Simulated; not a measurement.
What does this script print? It uses an electronic-structure code through its Python package.

`input.yaml`
```yaml
crystal:
  lattice:
    - [-2.176, 2.176, 5.055]
    - [2.176, -2.176, 5.055]
    - [2.176, 2.176, -5.055]
  atoms:
    - { symbol: Eu, position: [0.0, 0.0, 0.0] }
    - { symbol: Si, position: [0.39, 0.39, 0.0] }
    - { symbol: Si, position: [0.61, 0.61, 0.0] }
    - { symbol: Au, position: [0.75, 0.25, 0.5] }
    - { symbol: Au, position: [0.25, 0.75, 0.5] }
kpoints:
  mp_grid: { grid: [8, 8, 8] }
hamiltonian:
  xc: pbe
scf:
  occupations: { method: gaussian, width: 0.05 }
basis:
  ecutwfc: "40.4 Ry"
output:
  forces: true
  stress: true
  eigenvalues: true
accuracy: high
phonons:
  method: fd
  supercell: [2, 2, 2]
```

`convert.py`
```python
# -*- coding: utf-8 -*-
"""Turn an input file for EuSi2Au2 into a chain of calls."""

import dft as az

base = az.Calculation.from_yaml("input.yaml")
print(base.to_python())
```

```console
$ python convert.py
(
    az.Lattice.of(((-2.176, 2.176, 5.055), (2.176, -2.176, 5.055), (2.176, 2.176, -5.055)))
    .atom("Eu", (0.0, 0.0, 0.0))
    .atom("Si", (0.39, 0.39, 0.0))
    .atom("Si", (0.61, 0.61, 0.0))
    .atom("Au", (0.75, 0.25, 0.5))
    .atom("Au", (0.25, 0.75, 0.5))
    .calculation()
    .accuracy("high")
    .basis(cutoff=549.6700021689576)
    .kpoints(8, 8, 8)
    .functional("pbe")
    .occupations(method="gaussian", width=0.05)
    .phonons(method="fd", supercell=(2, 2, 2))
    .forces()
    .stress()
    .band_table(publish=True)
)
```

The input is only written out: it wasn't run, and its settings aren't tested.

(A comment or docstring line of the script was reworded after the run, the code is as it ran.)

Timing: the run behind this (5 atoms in its input) needed 1.6 s of wall time on one thread of AMD EPYC 7571. The host was shared, so the time is rough. The program was a development build.
